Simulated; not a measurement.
# AsH2 (doublet): correlated methods under varied settings at scale of all distances = 1.000

Aim: run AsH2 (doublet) at one geometry under a spread of methods and options, and see what each costs and gives.

Method: the settings change from run to run; program: unnamed code, Gaussian basis.

22 further runs of the same task are left out: 4 for a known fault of the program, 12 that didn't finish, 6 set aside as unsound or not needed.

## 1. The geometry

The geometry derives from a PBE0/def2-TZVP stationary point (not a proven minimum). All distances are scaled together. No spin-orbit coupling is included. The filled d shell of As may be among the frozen orbitals whatever the setting's name suggests; the logs give the count.

3 atoms, charge 0, spin multiplicity 2.

Atoms are counted from 1 here; the program's logs count them from 0.

Bond lengths: As1–H2 1.526 Å, As1–H3 1.526 Å. Angles: H2–As1–H3 90.7°.

## 2. CASCI(5,3)/def2-SVP

File in.yaml:

```yaml
crystal:
  periodic: [false, false, false]
  atoms:
    - {symbol: As, position_ang: [0.000000, -0.028104, 0.000000]}
    - {symbol: H, position_ang: [0.000000, 1.044500, -1.085896]}
    - {symbol: H, position_ang: [0.000000, 1.044492, 1.085904]}
basis:
  gaussian: {orbitals: def2-SVP}
magnetization: {spin_polarized: false, initial_magnetization: 1}
correlation: {active_space: {window: {electrons: 5, orbitals: 3}, fixed_orbitals: true}}
accuracy: high
```

Run with:

```console
> dft run in.yaml --threads 1 --pin off --events-out ev --progress --plain --max-ram 2393MiB
```

Log:

```text
Functional definition: HF
  name "HF"
  cite "Fock, Z. Phys. 61, 126 (1930) doi:10.1007/BF01340294"
  parent pbe
  exchange = exact_x
  correlation = 0
737 factors; integrals over basis functions are off by at most 4.7e-9 eV
mean field evaluation 1: about -60818.7509 eV, gradient 6.9e0 eV
mean field evaluation 2: about -60818.7597 eV, gradient 7.0e0 eV
mean field evaluation 4: about -60819.0345 eV, gradient 8.5e-1 eV
mean field evaluation 8: about -60819.0368 eV, gradient 4.6e-4 eV
mean field -60819.03675962 eV, -2235.0583762923 hartree, gradient 9.8e-9 eV, S^2 0.750000; 0 other end points of the search recorded, 0 dependent functions left out
reference -60819.03675962 eV, -2235.0583762923 hartree; 18, 17 occupied and 24, 25 virtual orbitals, 737 factors
state -60819.03675962 eV, -2235.0583762923 hartree
Total energy: -60819.03675962 eV, -2235.0583762923 hartree
```

Wall time 0.45 s (1 thread of Arm Neoverse V1, shared host).

From the report: 1 determinant; active occupations 2.00, 2.00, 1.00. With so small a space the active step adds no correlation: the energy is the mean field's.

## 3. HF/cc-pVDZ

Changes to in.yaml since step 2:

```diff
@@ -7,5 +7,6 @@
 basis:
-  gaussian: {orbitals: def2-SVP}
+  gaussian: {orbitals: cc-pVDZ}
 magnetization: {spin_polarized: false, initial_magnetization: 1}
-correlation: {active_space: {window: {electrons: 5, orbitals: 3}, fixed_orbitals: true}}
+hamiltonian: {xc: hf}
 accuracy: high
+output: {orbitals: {seedname: orbitals}}
```

The command is unchanged.

Log:

```text
Functional definition: HF
  name "HF"
  cite "Fock, Z. Phys. 61, 126 (1930) doi:10.1007/BF01340294"
  parent pbe
  exchange = exact_x
  correlation = 0
728 factors; integrals over basis functions are off by at most 4.5e-9 eV
mean field evaluation 1: about -60825.5136 eV, gradient 6.8e0 eV
mean field evaluation 2: about -60825.5176 eV, gradient 6.8e0 eV
mean field evaluation 4: about -60825.7935 eV, gradient 4.2e-1 eV
mean field evaluation 8: about -60825.7944 eV, gradient 1.4e-4 eV
mean field -60825.79439693 eV, -2235.3067148828 hartree, gradient 1.4e-8 eV, S^2 0.750000; 0 other end points of the search recorded, 0 dependent functions left out
reference -60825.79439693 eV, -2235.3067148828 hartree; 18, 17 occupied and 19, 20 virtual orbitals, 728 factors
Total energy: -60825.79439693 eV, -2235.3067148828 hartree
```

It took 0.72 s on 1 thread of Arm Neoverse V1, shared host.

## 4. CISDT/cc-pVDZ

Changes to in.yaml since step 3:

```diff
@@ -9,4 +9,2 @@
 magnetization: {spin_polarized: false, initial_magnetization: 1}
-hamiltonian: {xc: hf}
-accuracy: high
-output: {orbitals: {seedname: orbitals}}
+correlation: {active_space: {ras: {orbitals: [3, 1, 19], electrons: 7, max_holes: 3, max_particles: 3}, fixed_orbitals: true}}
```

The command is unchanged.

Log:

```text
Functional definition: HF
  name "HF"
  cite "Fock, Z. Phys. 61, 126 (1930) doi:10.1007/BF01340294"
  parent pbe
  exchange = exact_x
  correlation = 0
417 factors; integrals over basis functions are off by at most 7.0e-4 eV
mean field evaluation 1: about -60825.5176 eV, gradient 6.8e0 eV
mean field evaluation 2: about -60825.5186 eV, gradient 6.8e0 eV
mean field evaluation 4: about -60825.7932 eV, gradient 4.1e-1 eV
mean field evaluation 8: about -60825.7943 eV, gradient 1.3e-6 eV
mean field -60825.79434857 eV, -2235.3067131056 hartree, gradient 8.1e-6 eV, S^2 0.750000; 0 other end points of the search recorded, 0 dependent functions left out
reference -60825.79434857 eV, -2235.3067131056 hartree; 18, 17 occupied and 19, 20 virtual orbitals, 417 factors
state -60829.20507124 eV, -2235.4320548518 hartree
Total energy: -60829.20507124 eV, -2235.4320548518 hartree
```

It took 1.5 s on 1 thread of Arm Neoverse V1, shared host.

From the report: 40,608 determinants.

## 5. CCSD(T)/aug-cc-pVDZ

File in.yaml:

```yaml
crystal:
  periodic: [false, false, false]
  atoms:
    - {symbol: As, position_ang: [0.000000, -0.028104, 0.000000]}
    - {symbol: H, position_ang: [0.000000, 1.044500, -1.085896]}
    - {symbol: H, position_ang: [0.000000, 1.044492, 1.085904]}
basis:
  gaussian: {orbitals: aug-cc-pVDZ, point_charges: [{charge: 0.50, position_ang: [4.790, -0.156, -0.718]}]}
magnetization: {spin_polarized: false, initial_magnetization: 1}
hamiltonian: {xc: {name: B3LYP}}
correlation: {method: ccsd_t, electrons: valence}
scf: {lower_state_search: full}
```

Launched as before.

Log:

```text
Functional definition: B3LYP
  name "B3LYP"
  cite "Stephens, Devlin, Chabalowski & Frisch, J. Phys. Chem. 98, 11623 (1994) doi:10.1021/j100096a001"
  cite "Becke, Phys. Rev. A 38, 3098 (1988) doi:10.1103/PhysRevA.38.3098"
  cite "Lee, Yang & Parr, Phys. Rev. B 37, 785 (1988) doi:10.1103/PhysRevB.37.785"
  cite "Vosko, Wilk & Nusair, Can. J. Phys. 58, 1200 (1980) doi:10.1139/p80-159"
  parameter a0 = 0.2
  parameter ax = 0.72
  parameter ac = 0.81
  exchange = (1 - a0 - ax)*slater_x + ax*b88_x + a0*exact_x
  correlation = (1 - ac)*vwn_rpa_c + ac*lyp_c
592 factors; integrals over basis functions are off by at most 1.0e-3 eV
mean field evaluation 1: about -60873.0879 eV, gradient 7.6e0 eV
mean field evaluation 2: about -60873.0872 eV, gradient 7.6e0 eV
mean field evaluation 4: about -60873.3341 eV, gradient 7.1e-1 eV
mean field evaluation 8: about -60873.3365 eV, gradient 2.0e-3 eV
mean field evaluation 16: about -60856.0939 eV, gradient 2.1e1 eV
mean field evaluation 32: about -60873.3365 eV, gradient 1.0e-5 eV
mean field evaluation 64: about -60873.3365 eV, gradient 2.9e-5 eV
mean field -60873.33652812 eV, -2237.0538559791 hartree, gradient 1.8e-6 eV, S^2 0.750000; 3 other end points of the search recorded, 0 dependent functions left out
9 core orbitals not correlated: weight in the atoms' cores, before any rotation towards them, 1.000 or more for the frozen orbitals, at most 0.000 for the correlated occupied ones
reference -60825.56917053 eV, -2235.2984379654 hartree; 9, 8 occupied and 36, 37 virtual orbitals, 592 factors
second order -3.61777762 eV of doubles, -0.29116198 eV of singles
cycle   1  -4.23153979 eV  change   -3.3e-1 eV  update   5.1e-2
cycle   2  -4.38962595 eV  change   -1.6e-1 eV  update   1.6e-2
cycle   3  -4.40102150 eV  change   -1.1e-2 eV  update   5.2e-3
cycle   4  -4.40267627 eV  change   -1.7e-3 eV  update   1.9e-3
cycle   5  -4.40248694 eV  change    1.9e-4 eV  update   6.1e-4
cycle   6  -4.40241800 eV  change    6.9e-5 eV  update   2.1e-4
cycle   7  -4.40248665 eV  change   -6.9e-5 eV  update   8.0e-5
cycle   8  -4.40249759 eV  change   -1.1e-5 eV  update   2.9e-5
cycle   9  -4.40249325 eV  change    4.3e-6 eV  update   1.2e-5
perturbative correction -0.12739327 eV, -0.0046816165 hartree
Total energy: -60830.09905706 eV, -2235.4649082249 hartree
```

Wall time 5.5 s (1 thread of Arm Neoverse V1, shared host).

From the report: correlation -4.5299 eV; T1 0.015; largest double amplitude 0.04. The orbitals are Kohn-Sham ones, so correlation energy and T1 don't compare with those on Hartree-Fock orbitals.

## 6. NEVPT2(5,4)/def2-SVP

File in.yaml:

```yaml
crystal:
  periodic: [false, false, false]
  atoms:
    - {symbol: As, position_ang: [0.000000, -0.028104, 0.000000]}
    - {symbol: H, position_ang: [0.000000, 1.044500, -1.085896]}
    - {symbol: H, position_ang: [0.000000, 1.044492, 1.085904]}
basis:
  gaussian: {orbitals: def2-SVP}
magnetization: {spin_polarized: false, initial_magnetization: 1}
correlation: {method: sc_nevpt2, electrons: outside_noble_gas, active_space: {window: {electrons: 5, orbitals: 4}}}
accuracy: high
output: {forces: true}
```

Same command.

Log:

```text
Functional definition: HF
  name "HF"
  cite "Fock, Z. Phys. 61, 126 (1930) doi:10.1007/BF01340294"
  parent pbe
  exchange = exact_x
  correlation = 0
737 factors; integrals over basis functions are off by at most 4.7e-9 eV
mean field evaluation 1: about -60818.7509 eV, gradient 6.9e0 eV
mean field evaluation 2: about -60818.7597 eV, gradient 7.0e0 eV
mean field evaluation 4: about -60819.0345 eV, gradient 8.5e-1 eV
mean field evaluation 8: about -60819.0368 eV, gradient 4.6e-4 eV
mean field -60819.03675962 eV, -2235.0583762923 hartree, gradient 9.8e-9 eV, S^2 0.750000; 0 other end points of the search recorded, 0 dependent functions left out
reference -60819.03675962 eV, -2235.0583762923 hartree; 18, 17 occupied and 24, 25 virtual orbitals, 737 factors
state -60819.52099958 eV, -2235.0761717827 hartree
state -60819.52099958 eV, -2235.0761717827 hartree; corrected -60821.85719646 eV, -2235.1620254343 hartree
the calculation of the forces begins
WARN: the results are in doubt because the forces break the atoms' symmetry
Total energy: -60821.85719646 eV, -2235.1620254343 hartree
Atom 0 at     0.000000    -0.028104     0.000000 Å, force    -0.000000     0.026268     0.244097 eV/Å
Atom 1 at     0.000000     1.044500    -1.085896 Å, force     0.000000     0.107420    -0.180509 eV/Å
Atom 2 at     0.000000     1.044492     1.085904 Å, force    -0.000000    -0.133688    -0.063589 eV/Å
Dipole moment:    -0.000000     0.096727     0.003309 e Å
In doubt: the forces break the atoms' symmetry
```

It took 3 s on 1 thread of Arm Neoverse V1, shared host.

From the report: 12 determinants; active occupations 2.00, 1.97, 1.00, 0.03. The program marks this result as in doubt; its last lines say why.

(Part 1 of 2 ends here.)
